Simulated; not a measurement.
**LiZn: one candidate structure**

Where does LiZn go from the start given, hexagonal BN type (P6_3/mmc, No. 194)?

Program: an electronic-structure code. Level of theory: DFT PBE, scalar-relativistic, plane waves, PAW. These are calculated values, not measurements.

### 1 The structure to begin with

Symmetry: P6_3/mmc, No. 194, hexagonal system. The conventional cell has a = 3.116 Å, b = 3.116 Å, c = 8.289 Å, α = 90.00°, β = 90.00°, γ = 120.00°. Li (site symmetry -6m2) has 3 Zn at 1.80 Å as nearest neighbours. Around Zn (site symmetry -6m2) lie 3 Li at 1.80 Å.

As a file:

```
Li Zn
1.0
     3.11601    0.00000    0.00000
    -1.55800    2.69854    0.00000
     0.00000    0.00000    8.28931
Li Zn
2 2
Direct
  0.33333 0.66667 0.25000
  0.66667 0.33333 0.75000
  0.33333 0.66667 0.75000
  0.66667 0.33333 0.25000
```

This is candidate A: hexagonal BN type (P6_3/mmc, No. 194).

### 2 Quick check of gap, pressure and forces (candidate A)

Input file input.yaml:

```yaml
crystal:
  lattice:
    - [3.116009828, 0.0, 0.0]
    - [-1.5580049141, 2.6985436695, 0.0]
    - [0.0, 0.0, 8.289310476]
  atoms:
    - { symbol: Li, position: [0.3333333333, 0.6666666667, 0.25] }
    - { symbol: Li, position: [0.6666666667, 0.3333333333, 0.75] }
    - { symbol: Zn, position: [0.3333333333, 0.6666666667, 0.75] }
    - { symbol: Zn, position: [0.6666666667, 0.3333333333, 0.25] }
basis:
  ecutwfc: 420
kpoints:
  mp_grid: { grid: [6, 6, 2] }
hamiltonian:
  xc: pbe
scf:
  occupations: { method: gaussian, width: 0.1 }
  lower_state_search: "off"
output:
  forces: true
  stress: true
  eigenvalues: true
```

Started as:

```console
$ dft run input.yaml --threads 1 --pin off --max-ram 2560MiB --backend cpu --events-out ev --progress --plain --runs-dir out
```

Log, cut to the lines that bear on the results:

```text
Warning: RAYON_NUM_THREADS=1 ignored (pool sized by the plan → 1); use --threads N
[...]
Pseudopotentials: kind: paw
Pseudopotential: Li, paw, valence charge 3, recommended cutoff 420 eV (normal), Li.paw
Pseudopotential: Zn, paw, valence charge 12, recommended cutoff 420 eV (normal), Zn.paw
Functional definition: PBE
[...]
Crystal: 4 atoms, lattice volume = 69.702 Å³
Basis set: ecut = 420 eV, 1359 PW (Γ), exchange–correlation on 48×48×120 points (8 copies of the dense FFT grid, shifted against one another)
Bands: 19, of which v1, the nominal top of the filled ones, is band 15 counted from 1 (14 counted from 0)
Symmetry: 24 space group operations
Space group: P63/mmc (ITA 194), of the structure as read, at distance tolerance 4.1e-5 Å
[...]
Entropy (-TS):   -0.026426 eV (-6.606 meV/atom)
Fermi energy:    4.933950 eV
[...]
--- Forces (eV/Å), atoms counted from 1 ---
  atom   1  Li     0.00000000    -0.00000000     0.00000000
  atom   2  Li    -0.00000000     0.00000000     0.00000000
  atom   3  Zn     0.00000000    -0.00000000     0.00000000
  atom   4  Zn    -0.00000000     0.00000000     0.00000000
[...]
--- Stress (GPa, compression-positive) ---
       55.312203      -0.000000      -0.000000
       -0.000000      55.312203      -0.000000
       -0.000000      -0.000000      -4.856634
  P = ⅓ Tr σ = 35.2559 GPa (352.559 kbar)
--- Band table (eV; the first three rows and the last of 14) ---
  k-point 0: bands = ["-42.8811", "-42.8810", "-3.9741", "-3.9741", "-3.9736", "-3.9736", "-3.4120", "-3.4112", "-3.2586", "-3.2586", "-3.2553", "-3.2553", "-1.6322", "-0.6854", "2.0724", "5.2222", "9.8387", "13.5208", "13.5208"]
[...]
```

Run time: 1.5 s. Hardware: 1 thread of Arm Neoverse V1, shared host; peak memory 0.31 GiB.

The probe gives pressure 35.3 GPa, largest force 0.00 eV/Å, gap on this mesh none (metal). With stress or forces this large, a rough relaxation on a coarse mesh goes ahead of the careful one.

[end of part 1 of 3]
